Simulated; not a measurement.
# MgO (Periclase): under pressure, part 3 of 4

Aim: for MgO (Periclase), put it under pressure.

DFT PBEsol, scalar-relativistic, plane waves, PAW.

## (4) The cell under 15 GPa

The COD entry's cell or inner coordinates are ideal or old and differ from later refinements, so a difference from it is no clean test against experiment.

What is minimised here is the enthalpy; the energy can go up as the cell is squeezed.

Input file input.yaml:

```yaml
crystal:
  lattice:
    - [0.0, 2.0862311334, 2.0862311334]
    - [2.0862311334, 0.0, 2.0862311334]
    - [2.0862311334, 2.0862311334, 0.0]
  atoms:
    - { symbol: Mg, position: [0.0, 0.0, 0.0] }
    - { symbol: O, position: [0.5, 0.5, 0.5] }
basis:
  ecutwfc: 420
kpoints:
  mp_grid: { grid: [10, 10, 10] }
hamiltonian:
  xc: pbesol
scf:
  occupations: { method: fixed }
output:
  forces: true
  stress: true
  eigenvalues: true
relax:
  adjacent_minimum: "off"
  f_tol: 0.001
  max_steps: 60
  cell: { stress_tol: 0.02, p_target: 15.0 }
```

Command:

```console
dft run input.yaml --threads 1 --pin off --max-ram 2560MiB --backend cpu --events-out ev --progress --plain --runs-dir out
```

The program printed:

```text
Warning: RAYON_NUM_THREADS=1 ignored (pool sized by the plan → 1); use --threads N
Engine: dft, x86_64-unknown-linux-gnu
Pseudopotentials: kind: paw
Pseudopotential: Mg, paw, valence charge 10, recommended cutoff 420 eV (normal), Mg.paw
Pseudopotential: O, paw, valence charge 6, recommended cutoff 420 eV (normal), O.paw
Functional definition: PBEsol
  exchange = pbesol_x
  correlation = pbesol_c
Crystal: 2 atoms, lattice volume = 18.160 Å³
Basis set: ecut = 420 eV, 339 PW (Γ), exchange–correlation on 40×40×40 points (8 copies of the dense FFT grid, shifted against one another)
Bands: 12, of which v1, the nominal top of the filled ones, is band 8 counted from 1 (7 counted from 0)
Symmetry: 48 space group operations
Space group: Fm-3m (ITA 225), of the structure as read, at distance tolerance 2.6e-5 Å
k-points: 47 of 1000
Non-local potential: Mg, projectors of the file, l = 0: 3, l = 1: 2, l = 2: 1
Non-local potential: O, projectors of the file, l = 0: 2, l = 1: 2, l = 2: 1
PAW form: soft (Blöchl's): semilocal exchange-correlation on the pseudo side does not see the compensation charge
PAW frozen core: Mg, regenerated for the run's functional, and the local potential with it (the file was generated under x = pbe(κ = 0.804, μ = 0.2195149727645171), c = pbe(β = 0.06672455060314922))
PAW frozen core: O, regenerated for the run's functional, and the local potential with it (the file was generated under x = pbe(κ = 0.804, μ = 0.2195149727645171), c = pbe(β = 0.06672455060314922))
PAW one-centre angular grid: Mg, 110 points (default); XC on 64 Gauss nodes
PAW one-centre angular grid: O, 110 points (default); XC on 64 Gauss nodes
Initial density: superposition of atomic densities (neutral atoms: chi_scale 0, normalization atom), corrected by the library's trained network
Initial wavefunctions: pseudopotential atomic-orbital guess
Functional: x = pbesol(κ = 0.804, μ = 0.12345679012345678), c = pbesol(β = 0.046)
SCF iter   1: F=—  HF=-2475.873166 eV  |F-HF|=—  |Δ(HF+E_count)|=         —  Δρ=1.51e-2  dr2=3.25e-2  ethr=1.77e-3  ⟨swp⟩=4.8  Hψ=2946  notcnv=0  defer=86
preconditioner: auto → none  [insulator: Δε(μ)=4.785 eV  Ē_g=18.616 eV  n_scr=8 (ndim 8)  ℏωp=24.6 eV  f_vac=0.000  ε∞_Penn≈2.8]
SCF iter   2: F=—  HF=-2475.864931 eV  |F-HF|=—  |Δ(HF+E_count)|=   8.23e-3  Δρ=6.88e-3  dr2=5.47e-3  ethr=2.03e-4  ⟨swp⟩=2.1  Hψ=1160  notcnv=0  defer=91
SCF iter   3: F=—  HF=-2475.863167 eV  |F-HF|=—  |Δ(HF+E_count)|=   1.76e-3  Δρ=8.98e-4  dr2=7.51e-5  ethr=3.42e-5  ⟨swp⟩=2.0  Hψ=811  notcnv=0  defer=92
SCF iter   4: F=—  HF=-2475.863133 eV  |F-HF|=—  |Δ(HF+E_count)|=   3.38e-5  Δρ=1.57e-4  dr2=1.73e-6  ethr=4.69e-7  ⟨swp⟩=2.0  Hψ=770  notcnv=0  defer=69
iter 5 did not close the SCF: its close was put off for the readings that it lacked (scf_convergence_deferred on its scf_iter line)
SCF iter   5: F=-2475.863134 eV  HF=-2475.863134 eV  |F-HF|=7.76e-8  |Δ(HF+E_count)|=   1.01e-6  Δρ=2.41e-5  dr2=4.51e-8  ethr=1.08e-8  ⟨swp⟩=2.7  Hψ=988  notcnv=0  defer=61
SCF iter   6: F=-2475.863134 eV  HF=-2475.863134 eV  |F-HF|=3.47e-10  |Δ(HF+E_count)|=   4.78e-8  Δρ=2.36e-6  dr2=2.56e-10  ethr=2.82e-10  ⟨swp⟩=4.6  Hψ=2793  notcnv=0
SCF 1 converged in 6 iterations: F = -2475.863134 eV  dr2 = 2.56e-10
relax step   1: F+E_penalty+E_count = -2475.86313381 eV  Δ(F+E_penalty+E_count) = +0.000e0 eV  max|allowed force component| = 2.945e-29 eV/Å  Δτ_max = 0.0000 Å  P = +4.994 GPa  Ω = 18.160 Å³  (6 SCF iters, dr2 threshold 1.00e-7 eV, accepted)
Crystal: 2 atoms, lattice volume = 17.728 Å³
Basis set: ecut = 420 eV, 331 PW (Γ), exchange–correlation on 40×40×40 points (8 copies of the dense FFT grid, shifted against one another)
Initial density: handed on by an earlier stage of this run
Initial wavefunctions: those handed on with the density
iter 1 solved again at ethr=5.65e-6 eV; its pass at ethr=3.10e-3 eV (dr2=9.04e-4 eV) is discarded
SCF iter   1: F=—  HF=-2475.845541 eV  |F-HF|=—  |Δ(HF+E_count)|=         —  Δρ=2.65e-3  dr2=9.55e-4  ethr=5.65e-6  ⟨swp⟩=1.1  Hψ=3429  notcnv=0  defer=87
preconditioner: auto → none  [insulator: Δε(μ)=5.169 eV  Ē_g=19.022 eV  n_scr=8 (ndim 8)  ℏωp=24.9 eV  f_vac=0.000  ε∞_Penn≈2.7]
SCF iter   2: F=—  HF=-2475.845331 eV  |F-HF|=—  |Δ(HF+E_count)|=   2.09e-4  Δρ=1.19e-3  dr2=1.52e-4  ethr=5.65e-6  ⟨swp⟩=2.0  Hψ=839  notcnv=0  defer=90
SCF iter   3: F=—  HF=-2475.845285 eV  |F-HF|=—  |Δ(HF+E_count)|=   4.66e-5  Δρ=3.81e-4  dr2=1.39e-5  ethr=9.51e-7  ⟨swp⟩=2.0  Hψ=787  notcnv=0  defer=56
SCF iter   4: F=—  HF=-2475.845291 eV  |F-HF|=—  |Δ(HF+E_count)|=   6.04e-6  Δρ=8.40e-5  dr2=6.24e-7  ethr=8.68e-8  ⟨swp⟩=2.1  Hψ=753  notcnv=0  defer=57
SCF iter   5: F=-2475.845291 eV  HF=-2475.845291 eV  |F-HF|=6.05e-9  |Δ(HF+E_count)|=   4.25e-7  Δρ=8.84e-6  dr2=6.79e-9  ethr=1.25e-9  ⟨swp⟩=6.0  Hψ=2973  notcnv=0
SCF 2 converged in 5 iterations: F = -2475.845291 eV  dr2 = 6.79e-9
relax step   2: F+E_penalty+E_count = -2475.84529135 eV  Δ(F+E_penalty+E_count) = +1.784e-2 eV  max|allowed force component| = 2.005e-29 eV/Å  Δτ_max = 0.0000 Å  P = +9.661 GPa  Ω = 17.728 Å³  energy of the carried Pulay correction = +1.801e-3 eV  (5 SCF iters, dr2 threshold 2.00e-7 eV, accepted)
Crystal: 2 atoms, lattice volume = 17.258 Å³
iter 1 solved again at ethr=7.78e-6 eV; its pass at ethr=3.10e-3 eV (dr2=1.24e-3 eV) is discarded
SCF iter   1: F=—  HF=-2475.811146 eV  |F-HF|=—  |Δ(HF+E_count)|=         —  Δρ=3.15e-3  dr2=1.32e-3  ethr=7.78e-6  ⟨swp⟩=1.2  Hψ=3431  notcnv=0  defer=87
preconditioner: auto → none  [insulator: Δε(μ)=5.453 eV  Ē_g=19.344 eV  n_scr=8 (ndim 8)  ℏωp=25.3 eV  f_vac=0.000  ε∞_Penn≈2.7]
SCF iter   2: F=—  HF=-2475.810848 eV  |F-HF|=—  |Δ(HF+E_count)|=   2.98e-4  Δρ=1.39e-3  dr2=1.96e-4  ethr=7.78e-6  ⟨swp⟩=2.0  Hψ=842  notcnv=0  defer=91
SCF iter   3: F=—  HF=-2475.810794 eV  |F-HF|=—  |Δ(HF+E_count)|=   5.36e-5  Δρ=4.26e-4  dr2=1.65e-5  ethr=1.23e-6  ⟨swp⟩=2.0  Hψ=793  notcnv=0  defer=70
SCF iter   4: F=—  HF=-2475.810802 eV  |F-HF|=—  |Δ(HF+E_count)|=   8.08e-6  Δρ=8.99e-5  dr2=6.67e-7  ethr=1.03e-7  ⟨swp⟩=2.1  Hψ=755  notcnv=0  defer=78
SCF iter   5: F=-2475.810803 eV  HF=-2475.810803 eV  |F-HF|=6.59e-9  |Δ(HF+E_count)|=   5.03e-7  Δρ=9.05e-6  dr2=6.60e-9  ethr=1.25e-9  ⟨swp⟩=6.1  Hψ=2984  notcnv=0
SCF 3 converged in 5 iterations: F = -2475.810803 eV  dr2 = 6.60e-9
relax step   3: F+E_penalty+E_count = -2475.81080279 eV  Δ(F+E_penalty+E_count) = +3.449e-2 eV  max|allowed force component| = 3.369e-30 eV/Å  Δτ_max = 0.0000 Å  P = +15.357 GPa  Ω = 17.258 Å³  energy of the carried Pulay correction = +3.809e-3 eV  (5 SCF iters, dr2 threshold 2.00e-7 eV, accepted)
Crystal: 2 atoms, lattice volume = 17.286 Å³
iter 1 solved again at ethr=3.28e-8 eV; its pass at ethr=3.10e-3 eV (dr2=5.25e-6 eV) is discarded
SCF iter   1: F=—  HF=-2475.813310 eV  |F-HF|=—  |Δ(HF+E_count)|=         —  Δρ=1.95e-4  dr2=4.99e-6  ethr=3.28e-8  ⟨swp⟩=2.4  Hψ=3201  notcnv=0
preconditioner: auto → none  [insulator: Δε(μ)=5.417 eV  Ē_g=19.306 eV  n_scr=8 (ndim 8)  ℏωp=25.3 eV  f_vac=0.000  ε∞_Penn≈2.7]
SCF iter   2: F=—  HF=-2475.813300 eV  |F-HF|=—  |Δ(HF+E_count)|=   1.00e-5  Δρ=8.47e-5  dr2=7.65e-7  ethr=3.12e-8  ⟨swp⟩=2.0  Hψ=749  notcnv=0
SCF iter   3: F=-2475.813300 eV  HF=-2475.813300 eV  |F-HF|=1.45e-8  |Δ(HF+E_count)|=   2.10e-7  Δρ=2.27e-5  dr2=4.68e-8  ethr=1.25e-9  ⟨swp⟩=5.2  Hψ=2761  notcnv=0
SCF 4 converged in 3 iterations: F = -2475.813300 eV  dr2 = 4.68e-8
relax step   4: F+E_penalty+E_count = -2475.81330003 eV  Δ(F+E_penalty+E_count) = -2.497e-3 eV  max|allowed force component| = 5.654e-30 eV/Å  Δτ_max = 0.0000 Å  P = +15.003 GPa  Ω = 17.286 Å³  energy of the carried Pulay correction = +3.689e-3 eV  (3 SCF iters, dr2 threshold 2.00e-7 eV, accepted)
Initial wavefunctions: pseudopotential atomic-orbital guess (no wavefunctions were taken with the density)
iter 1 solved again at ethr=2.99e-8 eV; its pass at ethr=3.10e-3 eV (dr2=4.79e-6 eV) is discarded
SCF iter   1: F=—  HF=-2475.810465 eV  |F-HF|=—  |Δ(HF+E_count)|=         —  Δρ=3.98e-4  dr2=3.97e-6  ethr=2.99e-8  ⟨swp⟩=3.0  Hψ=4436  notcnv=0  defer=90
preconditioner: auto → none  [insulator: Δε(μ)=5.418 eV  Ē_g=19.307 eV  n_scr=8 (ndim 8)  ℏωp=25.3 eV  f_vac=0.000  ε∞_Penn≈2.7]
SCF iter   2: F=—  HF=-2475.810458 eV  |F-HF|=—  |Δ(HF+E_count)|=   6.92e-6  Δρ=1.85e-4  dr2=1.22e-6  ethr=2.48e-8  ⟨swp⟩=2.0  Hψ=752  notcnv=0  defer=77
SCF iter   3: F=—  HF=-2475.810459 eV  |F-HF|=—  |Δ(HF+E_count)|=   9.36e-7  Δρ=8.49e-5  dr2=1.99e-7  ethr=7.60e-9  ⟨swp⟩=2.0  Hψ=667  notcnv=0  defer=19
SCF iter   4: F=—  HF=-2475.810459 eV  |F-HF|=—  |Δ(HF+E_count)|=   2.30e-7  Δρ=5.44e-6  dr2=1.33e-9  ethr=1.25e-9  ⟨swp⟩=2.0  Hψ=752  notcnv=0  defer=19
SCF iter   5: F=—  HF=-2475.810459 eV  |F-HF|=—  |Δ(HF+E_count)|=   1.44e-9  Δρ=3.18e-7  dr2=5.35e-12  ethr=8.33e-12  ⟨swp⟩=2.0  Hψ=752  notcnv=0  defer=19
SCF iter   6: F=-2475.810459 eV  HF=-2475.810459 eV  |F-HF|=0.00e0  |Δ(HF+E_count)|=  1.82e-12  Δρ=3.02e-8  dr2=4.34e-14  ethr=1.00e-12  ⟨swp⟩=6.8  Hψ=2692  notcnv=0
SCF 5 converged in 6 iterations: F = -2475.810459 eV  dr2 = 4.34e-14
relax step   5: F+E_penalty+E_count = -2475.81045899 eV  Δ(F+E_penalty+E_count) = +2.841e-3 eV  max|allowed force component| = 4.881e-30 eV/Å  Δτ_max = 0.0000 Å  P = +14.671 GPa  Ω = 17.286 Å³  stress off target by 3.29e-1 GPa  SCF on the basis re-selected at this cell (its energy is not comparable with the rows above)  (6 SCF iters)
basis re-selected at this cell: Δ(F+E_penalty+E_count) = +2.841e-3 eV, ΔP = -0.332 GPa vs the last step (what re-selecting the basis moved, of the pressure what is left beyond the Pulay correction that the steps carried, after the strain that the cell walked since its last selection, with what the two solves' SCF thresholds leave and, on support functions, any second-order correction that the steps lacked; it is no measure of the basis error at this ecutwfc). This SCF's stress stands 3.29e-1 GPa from its target on what of the cell is left free (relax.cell.stress_tol is 2.00e-2 GPa) and its largest allowed force component is 4.88e-30 eV/Å (relax.f_tol is 1.00e-3 eV/Å): not within both, so this SCF does not close the relaxation
Crystal: 2 atoms, lattice volume = 17.260 Å³
iter 1 solved again at ethr=2.86e-8 eV; its pass at ethr=3.10e-3 eV (dr2=4.58e-6 eV) is discarded
SCF iter   1: F=—  HF=-2475.808198 eV  |F-HF|=—  |Δ(HF+E_count)|=         —  Δρ=1.82e-4  dr2=4.38e-6  ethr=2.86e-8  ⟨swp⟩=2.3  Hψ=3162  notcnv=0
preconditioner: auto → none  [insulator: Δε(μ)=5.435 eV  Ē_g=19.326 eV  n_scr=8 (ndim 8)  ℏωp=25.3 eV  f_vac=0.000  ε∞_Penn≈2.7]
SCF iter   2: F=—  HF=-2475.808187 eV  |F-HF|=—  |Δ(HF+E_count)|=   1.03e-5  Δρ=7.89e-5  dr2=6.31e-7  ethr=2.74e-8  ⟨swp⟩=2.0  Hψ=747  notcnv=0
SCF iter   3: F=-2475.808187 eV  HF=-2475.808187 eV  |F-HF|=2.08e-8  |Δ(HF+E_count)|=   1.50e-7  Δρ=2.38e-5  dr2=4.99e-8  ethr=1.25e-9  ⟨swp⟩=5.3  Hψ=2732  notcnv=0
SCF 6 converged in 3 iterations: F = -2475.808187 eV  dr2 = 4.99e-8
relax step   6: F+E_penalty+E_count = -2475.80818704 eV  Δ(F+E_penalty+E_count) = +2.272e-3 eV  max|allowed force component| = 6.114e-30 eV/Å  Δτ_max = 0.0000 Å  P = +14.999 GPa  Ω = 17.260 Å³  energy of the carried Pulay correction = +1.081e-4 eV  (3 SCF iters, dr2 threshold 2.00e-7 eV, accepted)
iter 1 solved again at ethr=1.95e-8 eV; its pass at ethr=3.10e-3 eV (dr2=3.13e-6 eV) is discarded
SCF iter   1: F=—  HF=-2475.808156 eV  |F-HF|=—  |Δ(HF+E_count)|=         —  Δρ=2.28e-5  dr2=4.75e-8  ethr=1.95e-8  ⟨swp⟩=3.4  Hψ=4545  notcnv=0  defer=90
preconditioner: auto → none  [insulator: Δε(μ)=5.434 eV  Ē_g=19.325 eV  n_scr=8 (ndim 8)  ℏωp=25.3 eV  f_vac=0.000  ε∞_Penn≈2.7]
SCF iter   2: F=—  HF=-2475.808146 eV  |F-HF|=—  |Δ(HF+E_count)|=   9.95e-6  Δρ=1.31e-5  dr2=1.10e-8  ethr=2.97e-10  ⟨swp⟩=2.0  Hψ=940  notcnv=0  defer=72
SCF iter   3: F=—  HF=-2475.808146 eV  |F-HF|=—  |Δ(HF+E_count)|=   9.17e-9  Δρ=3.71e-6  dr2=1.85e-9  ethr=6.88e-11  ⟨swp⟩=2.0  Hψ=638  notcnv=0  defer=72
SCF iter   4: F=—  HF=-2475.808146 eV  |F-HF|=—  |Δ(HF+E_count)|=  4.45e-10  Δρ=1.25e-6  dr2=1.68e-10  ethr=1.16e-11  ⟨swp⟩=2.0  Hψ=748  notcnv=0  defer=72
SCF iter   5: F=—  HF=-2475.808146 eV  |F-HF|=—  |Δ(HF+E_count)|=  4.91e-11  Δρ=3.25e-7  dr2=7.00e-12  ethr=1.05e-12  ⟨swp⟩=2.1  Hψ=683  notcnv=0  defer=72
SCF iter   6: F=-2475.808146 eV  HF=-2475.808146 eV  |F-HF|=9.09e-13  |Δ(HF+E_count)|=  2.27e-12  Δρ=7.56e-8  dr2=4.57e-13  ethr=1.00e-12  ⟨swp⟩=7.1  Hψ=2750  notcnv=0
SCF 7 converged in 6 iterations: F = -2475.808146 eV  dr2 = 4.57e-13
relax step   7: F+E_penalty+E_count = -2475.80814615 eV  Δ(F+E_penalty+E_count) = +4.089e-5 eV  max|allowed force component| = 4.281e-30 eV/Å  Δτ_max = 0.0000 Å  P = +14.993 GPa  Ω = 17.260 Å³  stress off target by 6.50e-3 GPa  SCF on the basis re-selected at this cell (its energy is not comparable with the rows above)  (6 SCF iters)
basis re-selected at this cell: Δ(F+E_penalty+E_count) = +4.089e-5 eV, ΔP = -0.005 GPa vs the last step (what re-selecting the basis moved, of the pressure what is left beyond the Pulay correction that the steps carried, after the strain that the cell walked since its last selection, with what the two solves' SCF thresholds leave and, on support functions, any second-order correction that the steps lacked; it is no measure of the basis error at this ecutwfc). This SCF's stress stands 6.50e-3 GPa from its target on what of the cell is left free (relax.cell.stress_tol is 2.00e-2 GPa) and its largest allowed force component is 4.28e-30 eV/Å (relax.f_tol is 1.00e-3 eV/Å): within both
SCF converged after 6 iterations
Free energy (F): -2475.808146 eV
Harris-Foulkes:  -2475.808146 eV  (|F-HF|=9.09e-13)
Internal energy: -2475.808146 eV  (E = F + TS)
E sigma→0 (E₀):  -2475.808146 eV
Fermi energy:    9.038440 eV
--- Per-component energies (eV) ---
  E_band       = -275.121078
  E_kinetic    = 257.423902
  E_local      = -1550.693616  (includes V_loc(G=0)·N_el)
  E_nonlocal   = 143.924747
  E_hartree    = 534.914272
  E_xc         = -104.719669
  E_vxc        = -134.976292  (∫ρ·V_xc dr)
  E_paw        = -432.916688  (= ΣΔE_a)
  E_vpaw       = -60.630928  (= ΣTr[D̂ρ^β])
  E_aug_tail   = 0.002559  (compensation charges beyond the density's cutoff)
  E_ewald      = -1323.837803
  E_core_change = 0.094150  (= ΣΔE_core)
  E_smearing   = -0.000000  (= −TS)
  E_closure    = 0.000000  (closes the sum)
  Σ components = -2475.808146   (vs F -2475.808146, Δ=0.00e0)
--- Forces (eV/Å), atoms counted from 1 ---
  atom   1  Mg    -0.00000000     0.00000000    -0.00000000
  atom   2  O      0.00000000    -0.00000000    -0.00000000
  max |Σ_I F_I| component: 8.27e-30 eV/Å
--- Stress (GPa, compression-positive) ---
       14.993498       0.000000       0.000000
        0.000000      14.993498       0.000000
        0.000000       0.000000      14.993498
  P = ⅓ Tr σ = 14.9935 GPa (149.935 kbar)
--- Band table (eV; the first three rows and the last of 47) ---
  k-point 0: bands = ["-62.5580", "-29.4625", "-29.4625", "-29.4625", "-8.5830", "9.0384", "9.0384", "9.0384", "14.4722", "25.1526", "25.1526", "25.1526"]
  k-point 1: bands = ["-62.5567", "-29.4745", "-29.4636", "-29.4636", "-8.4550", "8.3604", "8.9604", "8.9604", "15.0961", "23.8491", "25.4211", "25.4211"]
  k-point 2: bands = ["-62.5534", "-29.5058", "-29.4665", "-29.4665", "-8.1019", "6.9445", "8.7630", "8.7630", "16.2739", "22.3578", "26.0020", "26.0020"]
  k-point 46: bands = ["-62.5403", "-29.5441", "-29.5246", "-29.5058", "-6.6918", "5.3896", "6.2619", "7.1396", "20.3027", "21.7425", "21.7440", "25.9373"]
--- Relaxed structure (5 steps of the walk, 5 accepted, 2 SCFs on fresh bases) ---
  F+E_penalty+E_count = -2475.80814615 eV   max|allowed force component| = 4.281e-30 eV/Å   (the final SCF, on the basis selected at the relaxed cell)
  cell:  # Å, volume = 17.2603 Å³
    - [5.52530441102887e-34, 2.051192538638744, 2.051192538638744]
    - [2.051192538638744, 3.471211834552406e-34, 2.051192538638744]
    - [2.051192538638744, 2.051192538638744, 4.856526468853609e-34]
  atoms:
    - { symbol: Mg, position: [2.9233473029837703e-34, -4.000369993556963e-34, -2.4617661498808682e-34] }
    - { symbol: O, position: [0.5, 0.5, 0.5] }
```

Wall time 14 s (1 thread of Intel Xeon at 2.50GHz (Skylake/Cascade Lake), shared host); peak memory 0.29 GiB.

The steps of the relaxation:

| step | energy from step 1 (eV/cell) | largest force component (eV/Å) | pressure (GPa) | volume (Å³) |
| --- | --- | --- | --- | --- |
| 1 | 0.0000 | 0.0000 | 4.99 | 18.16 |
| 2 | 0.0178 | 0.0000 | 9.66 | 17.73 |
| 3 | 0.0523 | 0.0000 | 15.36 | 17.26 |
| 4 | 0.0498 | 0.0000 | 15.00 | 17.29 |
| 5 | 0.0527 | 0.0000 | 14.67 | 17.29 |
| 6 | 0.0549 | 0.0000 | 15.00 | 17.26 |
| 7 | 0.0550 | 0.0000 | 14.99 | 17.26 |

Step 1 is the start. Steps 5, 7 each repeat the geometry before them on a plane-wave basis chosen anew, so the energy can jump there without any move.

Lengths and angles in the start's conventional setting:

«Before» is this run's own start.

|  | before | after | change |
| --- | --- | --- | --- |
| a (Å) | 4.172 | 4.102 | -1.7 % |
| b (Å) | 4.172 | 4.102 | -1.7 % |
| c (Å) | 4.172 | 4.102 | -1.7 % |
| volume (Å³/atom) | 9.08 | 8.63 | -5.0 % |
| shortest distance (Å) | 2.086 | 2.051 | -1.7 % |
| space group (0.01 Å) | Fm-3m | Fm-3m | same |

Forces and stress were held to the start's 48 operations: a distortion of lower symmetry was not tested.

[end of part 3 of 4]
